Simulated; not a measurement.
# LiCNO: random displacements

Aim: for LiCNO, see what random moves of the atoms cost.

Method: DFT LDA, scalar-relativistic, plane waves, PAW.

**1. Starting point**

The structure is trigonal, space group R3m (No. 160). Conventional cell: a = 3.288 Å, b = 3.288 Å, c = 14.286 Å, α = 90.00°, β = 90.00°, γ = 120.00°. Li (site symmetry 3m) has 3 N at 2.18 Å and 3 O at 2.28 Å as nearest neighbours. C (site symmetry 3m) has 1 N at 1.19 Å and 1 O at 1.23 Å as nearest neighbours. N (site symmetry 3m) has 1 C at 1.19 Å as nearest neighbours. Around O (site symmetry 3m) lie 1 C at 1.23 Å.

Coordinates:

```
Li C N O
1.0
     1.64399    0.94916    4.76205
    -1.64399    0.94916    4.76205
     0.00000   -1.89831    4.76205
Li C N O
1 1 1 1
Cartesian
  0.0000 0.0000 0.0751
  0.0000 0.0000 7.1068
  0.0000 0.0000 5.9139
  0.0000 0.0000 8.3334
```

The structure comes from the Materials Project (structure only).

**2. Probe: one point at the start**

The input, input.yaml:

```yaml
crystal:
  lattice:
    - [1.6439881806, 0.9491570186, 4.7620539288]
    - [-1.6439881806, 0.9491570186, 4.7620539288]
    - [0.0, -1.8983140372, 4.7620539288]
  atoms:
    - { symbol: Li, position: [0.005259, 0.005259, 0.005259] }
    - { symbol: C, position: [0.497462, 0.497462, 0.497462] }
    - { symbol: "N", position: [0.41396, 0.41396, 0.41396] }
    - { symbol: O, position: [0.583319, 0.583319, 0.583319] }
basis:
  ecutwfc: 420
kpoints:
  mp_grid: { grid: [6, 6, 6] }
hamiltonian:
  xc: lda
scf:
  occupations: { method: gaussian, width: 0.1 }
output:
  forces: true
  stress: true
  eigenvalues: true
```

Standard output (excerpt; [...] marks lines left out):

```text
[...]
SCF converged after 7 iterations
Free energy (F): -1375.039050 eV
[...]
E sigma→0 (E₀):  -1375.039050 eV
Fermi energy:    3.625681 eV
[...]
--- Forces (eV/Å), atoms counted from 1 ---
  atom   1  Li     0.00000000    -0.00000000     0.07430068
  atom   2  C     -0.00000000    -0.00000000     0.27127925
  atom   3  N     -0.00000000     0.00000000     0.59949132
  atom   4  O      0.00000000     0.00000000    -0.94506981
[...]
--- Stress (GPa, compression-positive) ---
       -3.895430       0.000000      -0.000000
        0.000000      -3.895430      -0.000000
        0.000000      -0.000000     -10.639174
  P = ⅓ Tr σ = -6.1433 GPa (-61.433 kbar)
--- Band table (eV; the first three rows and the last of 32) ---
  k-point 0: bands = ["-40.7249", "-19.3475", "-14.6628", "-5.8487", "-2.4864", "-2.4864", "-1.9060", "1.2263", "1.2263", "5.8688", "9.1714", "9.1714", "10.4482"]
[...]
```

It took 1.3 s on 1 thread of an x86-64 CPU, shared host; peak memory 0.37 GiB.

The cell is taken as given, not relaxed at this level.

**3. The undisturbed cell**

Changes to input.yaml since step 2:

```diff
@@ -13,3 +13,3 @@
 kpoints:
-  mp_grid: { grid: [6, 6, 6] }
+  mp_grid: { grid: [9, 9, 9] }
 hamiltonian:
@@ -17,3 +17,3 @@
 scf:
-  occupations: { method: gaussian, width: 0.1 }
+  occupations: { method: gaussian, width: 0.05 }
 output:
```

Standard output (excerpt; [...] marks lines left out):

```text
[...]
Pseudopotentials: kind: paw
Pseudopotential: Li, paw, valence charge 3, recommended cutoff 420 eV (normal), Li.paw
Pseudopotential: C, paw, valence charge 4, recommended cutoff 420 eV (normal), C.paw
Pseudopotential: N, paw, valence charge 5, recommended cutoff 420 eV (normal), N.paw
Pseudopotential: O, paw, valence charge 6, recommended cutoff 420 eV (normal), O.paw
Functional definition: SPW92
[...]
Crystal: 4 atoms, lattice volume = 44.584 Å³
Basis set: ecut = 420 eV, 885 PW (Γ), FFT grids on a1−a3, a2−a3, a3
Bands: 13, of which v1, the nominal top of the filled ones, is band 9 counted from 1 (8 counted from 0)
Symmetry: 6 space group operations
Space group: R3m (ITA 160), of the structure as read, at distance tolerance 3.5e-5 Å
k-points: 85 of 729 (time reversal used)
[...]
SCF iter   7: F=-1375.039319 eV  HF=-1375.039319 eV  |F-HF|=5.74e-9  |Δ(HF+E_count)|=   6.72e-7  Δρ=1.08e-5  dr2=2.15e-8  ethr=5.56e-10  ⟨swp⟩=3.9  Hψ=4929  notcnv=0
[...]
SCF converged after 7 iterations
Free energy (F): -1375.039319 eV
[...]
E sigma→0 (E₀):  -1375.039319 eV
Fermi energy:    3.623073 eV
[...]
--- Forces (eV/Å), atoms counted from 1 ---
  atom   1  Li     0.00000000     0.00000000     0.07430091
  atom   2  C      0.00000000    -0.00000000     0.27156910
  atom   3  N      0.00000000     0.00000000     0.59935275
  atom   4  O      0.00000000     0.00000000    -0.94524463
[...]
--- Stress (GPa, compression-positive) ---
       -3.883889       0.000000       0.000000
        0.000000      -3.883889      -0.000000
        0.000000      -0.000000     -10.639553
  P = ⅓ Tr σ = -6.1358 GPa (-61.358 kbar)
--- Band table (eV; the first three rows and the last of 85) ---
  k-point 0: bands = ["-40.7250", "-19.3475", "-14.6628", "-5.8487", "-2.4864", "-2.4864", "-1.9059", "1.2263", "1.2263", "5.8688", "9.1714", "9.1714", "10.4482"]
[...]
```

Run time: 3 s. Hardware: 1 thread of an x86-64 CPU, shared host; peak memory 0.42 GiB.

The reference gives a free energy of -1375.0393 eV, pressure -6.14 GPa, largest force 0.945 eV/Å and gap on the mesh 4.49 eV.

**4. Next: random displacements**

All atoms are moved at random with no net shift, in some cells together with a random strain.

**5. At rms move = 0.076 Å**

The input, input.yaml:

```yaml
crystal:
  lattice:
    - [1.669643327, 0.9456716077, 4.7749689728]
    - [-1.6386595069, 0.9280061526, 4.7677935515]
    - [0.0001931771, -1.9547943266, 4.7875491509]
  atoms:
    - { symbol: Li, position: [0.0090436124, 0.0304421279, -0.0144315425] }
    - { symbol: C, position: [0.4920612418, 0.4977105797, 0.4883062474] }
    - { symbol: "N", position: [0.4075220268, 0.4159064626, 0.4303419128] }
    - { symbol: O, position: [0.591373119, 0.5559408298, 0.5957833823] }
basis:
  ecutwfc: 420
kpoints:
  mp_grid: { grid: [9, 9, 9] }
hamiltonian:
  xc: lda
scf:
  occupations: { method: gaussian, width: 0.05 }
output:
  forces: true
  stress: true
  eigenvalues: true
```

Standard output (excerpt; [...] marks lines left out):

```text
[...]
Pseudopotentials: kind: paw
Pseudopotential: Li, paw, valence charge 3, recommended cutoff 420 eV (normal), Li.paw
Pseudopotential: C, paw, valence charge 4, recommended cutoff 420 eV (normal), C.paw
Pseudopotential: N, paw, valence charge 5, recommended cutoff 420 eV (normal), N.paw
Pseudopotential: O, paw, valence charge 6, recommended cutoff 420 eV (normal), O.paw
Functional definition: SPW92
[...]
Crystal: 4 atoms, lattice volume = 45.694 Å³
Basis set: ecut = 420 eV, 905 PW (Γ), FFT grids on a1−a2, a2−a3, a2
Bands: 13, of which v1, the nominal top of the filled ones, is band 9 counted from 1 (8 counted from 0)
Symmetry: 1 space group operations
Space group: P1 (ITA 1), of the structure as read, at distance tolerance 3.6e-5 Å
k-points: 365 of 729 (time reversal used)
[...]
SCF iter   7: F=-1374.080153 eV  HF=-1374.080153 eV  |F-HF|=8.45e-9  |Δ(HF+E_count)|=   4.94e-7  Δρ=8.97e-6  dr2=1.80e-8  ethr=5.56e-10  ⟨swp⟩=3.9  Hψ=19612  notcnv=0
[...]
SCF converged after 7 iterations
Free energy (F): -1374.080153 eV
[...]
E sigma→0 (E₀):  -1374.080153 eV
Fermi energy:    3.263697 eV
[...]
--- Forces (eV/Å), atoms counted from 1 ---
  atom   1  Li     0.00412067    -0.05986151    -0.46127637
  atom   2  C      0.65991089    -0.21672206    18.87107602
  atom   3  N     -0.32847851    -0.16981968   -15.80809491
  atom   4  O     -0.33555606     0.44641186    -2.60158327
[...]
--- Stress (GPa, compression-positive) ---
       -5.085836       0.196046      -0.327119
        0.196046      -5.126282       3.524605
       -0.327116       3.524597      42.550333
  P = ⅓ Tr σ = 10.7794 GPa (107.794 kbar)
--- Band table (eV; the first three rows and the last of 365) ---
  k-point 0: bands = ["-41.1718", "-18.6356", "-16.1940", "-5.4943", "-2.8052", "-2.7612", "-2.3201", "0.6632", "0.6990", "5.7034", "9.7152", "9.8380", "10.1940"]
[...]
```

It took 11 s on 1 thread of an x86-64 CPU, shared host; peak memory 0.6 GiB.

**6. rms move = 0.045 Å**

The input, input.yaml:

```yaml
crystal:
  lattice:
    - [1.6671737119, 1.1305155496, 4.7647103484]
    - [-1.498032617, 1.0369158526, 4.7249743113]
    - [0.003510832, -1.7206980226, 4.6558008933]
  atoms:
    - { symbol: Li, position: [0.002815651, 0.0121247565, 0.0114150129] }
    - { symbol: C, position: [0.5057603074, 0.5033305991, 0.4859686232] }
    - { symbol: "N", position: [0.4048537649, 0.4120857911, 0.4144514107] }
    - { symbol: O, position: [0.5865702767, 0.5724588533, 0.5881649532] }
basis:
  ecutwfc: 420
kpoints:
  mp_grid: { grid: [9, 9, 9] }
hamiltonian:
  xc: lda
scf:
  occupations: { method: gaussian, width: 0.05 }
output:
  forces: true
  stress: true
  eigenvalues: true
```

Standard output (excerpt; [...] marks lines left out):

```text
[...]
Pseudopotentials: kind: paw
Pseudopotential: Li, paw, valence charge 3, recommended cutoff 420 eV (normal), Li.paw
Pseudopotential: C, paw, valence charge 4, recommended cutoff 420 eV (normal), C.paw
Pseudopotential: N, paw, valence charge 5, recommended cutoff 420 eV (normal), N.paw
Pseudopotential: O, paw, valence charge 6, recommended cutoff 420 eV (normal), O.paw
Functional definition: SPW92
[...]
Crystal: 4 atoms, lattice volume = 41.771 Å³
Basis set: ecut = 420 eV, 827 PW (Γ), FFT grids on a1−a2, a2−a3, a3
Bands: 13, of which v1, the nominal top of the filled ones, is band 9 counted from 1 (8 counted from 0)
Symmetry: 1 space group operations
Space group: P1 (ITA 1), of the structure as read, at distance tolerance 3.5e-5 Å
k-points: 365 of 729 (time reversal used)
[...]
SCF iter   6: F=-1374.898416 eV  HF=-1374.898416 eV  |F-HF|=1.62e-9  |Δ(HF+E_count)|=   2.34e-8  Δρ=3.67e-6  dr2=3.21e-9  ethr=5.56e-10  ⟨swp⟩=5.4  Hψ=19040  notcnv=0
[...]
SCF converged after 6 iterations
Free energy (F): -1374.898416 eV
[...]
E sigma→0 (E₀):  -1374.898416 eV
Fermi energy:    4.393278 eV
[...]
--- Forces (eV/Å), atoms counted from 1 ---
  atom   1  Li    -0.03863175     0.12574973     0.09210441
  atom   2  C     -0.15266145    -0.83220805    -6.08685493
  atom   3  N      0.09449073     0.40403810     4.72290311
  atom   4  O      0.09680325     0.30242035     1.27184176
[...]
--- Stress (GPa, compression-positive) ---
       -0.341148      -1.235129      -0.564221
       -1.235129      -1.248996      -2.440399
       -0.564221      -2.440400     -17.037018
  P = ⅓ Tr σ = -6.2091 GPa (-62.091 kbar)
--- Band table (eV; the first three rows and the last of 365) ---
  k-point 0: bands = ["-39.8794", "-19.5900", "-13.6157", "-5.6914", "-2.2809", "-2.1461", "-1.3451", "2.0108", "2.1979", "6.4218", "9.3506", "9.5888", "11.3896"]
[...]
```

Run time: 9.8 s. Hardware: 1 thread of an x86-64 CPU, shared host; peak memory 0.56 GiB.

**7. At rms move = 0.103 Å**

The input, input.yaml:

```yaml
crystal:
  lattice:
    - [1.4555538812, 0.9886123082, 4.4694923471]
    - [-1.8909790381, 1.0616951694, 4.6052461017]
    - [-0.154420964, -1.813263377, 4.4901223693]
  atoms:
    - { symbol: Li, position: [-0.0243992677, 0.0006581258, 0.0323709475] }
    - { symbol: C, position: [0.4825076448, 0.513053341, 0.5015937089] }
    - { symbol: "N", position: [0.4465237952, 0.3833533418, 0.3954749706] }
    - { symbol: O, position: [0.5953678276, 0.6029351914, 0.5705603731] }
basis:
  ecutwfc: 420
kpoints:
  mp_grid: { grid: [9, 9, 9] }
hamiltonian:
  xc: lda
scf:
  occupations: { method: gaussian, width: 0.05 }
output:
  forces: true
  stress: true
  eigenvalues: true
```

Standard output (excerpt; [...] marks lines left out):

```text
[...]
Pseudopotentials: kind: paw
Pseudopotential: Li, paw, valence charge 3, recommended cutoff 420 eV (normal), Li.paw
Pseudopotential: C, paw, valence charge 4, recommended cutoff 420 eV (normal), C.paw
Pseudopotential: N, paw, valence charge 5, recommended cutoff 420 eV (normal), N.paw
Pseudopotential: O, paw, valence charge 6, recommended cutoff 420 eV (normal), O.paw
Functional definition: SPW92
[...]
Crystal: 4 atoms, lattice volume = 42.842 Å³
Basis set: ecut = 420 eV, 845 PW (Γ), FFT grids on a1−a3, −a1+a2, a1
Bands: 13, of which v1, the nominal top of the filled ones, is band 9 counted from 1 (8 counted from 0)
Symmetry: 1 space group operations
Space group: P1 (ITA 1), of the structure as read, at distance tolerance 3.5e-5 Å
k-points: 365 of 729 (time reversal used)
[...]
SCF iter   8: F=-1374.745542 eV  HF=-1374.745542 eV  |F-HF|=6.06e-10  |Δ(HF+E_count)|=   1.24e-8  Δρ=3.23e-6  dr2=1.86e-9  ethr=3.29e-10  ⟨swp⟩=3.0  Hψ=17789  notcnv=0
[...]
SCF converged after 8 iterations
Free energy (F): -1374.745542 eV
[...]
E sigma→0 (E₀):  -1374.745542 eV
Fermi energy:    3.941285 eV
[...]
--- Forces (eV/Å), atoms counted from 1 ---
  atom   1  Li     0.14561981     0.15676838     0.15610545
  atom   2  C      1.77008156     0.67929676    -3.66791448
  atom   3  N     -1.31987081    -0.51004855     5.29191707
  atom   4  O     -0.59582729    -0.32601690    -1.78012389
[...]
--- Stress (GPa, compression-positive) ---
       -3.581049       0.902070       4.096455
        0.902071      -2.399161      -1.048141
        4.096460      -1.048138     -27.648322
  P = ⅓ Tr σ = -11.2095 GPa (-112.095 kbar)
--- Band table (eV; the first three rows and the last of 365) ---
  k-point 0: bands = ["-40.1697", "-19.1582", "-13.7255", "-5.7927", "-2.2875", "-2.1026", "-1.2280", "1.5061", "1.6884", "5.8895", "8.5257", "9.0217", "11.2354"]
[...]
```

Wall time 13 s (1 thread of an x86-64 CPU, shared host); peak memory 0.58 GiB.

(Continued in part 2 of 2.)
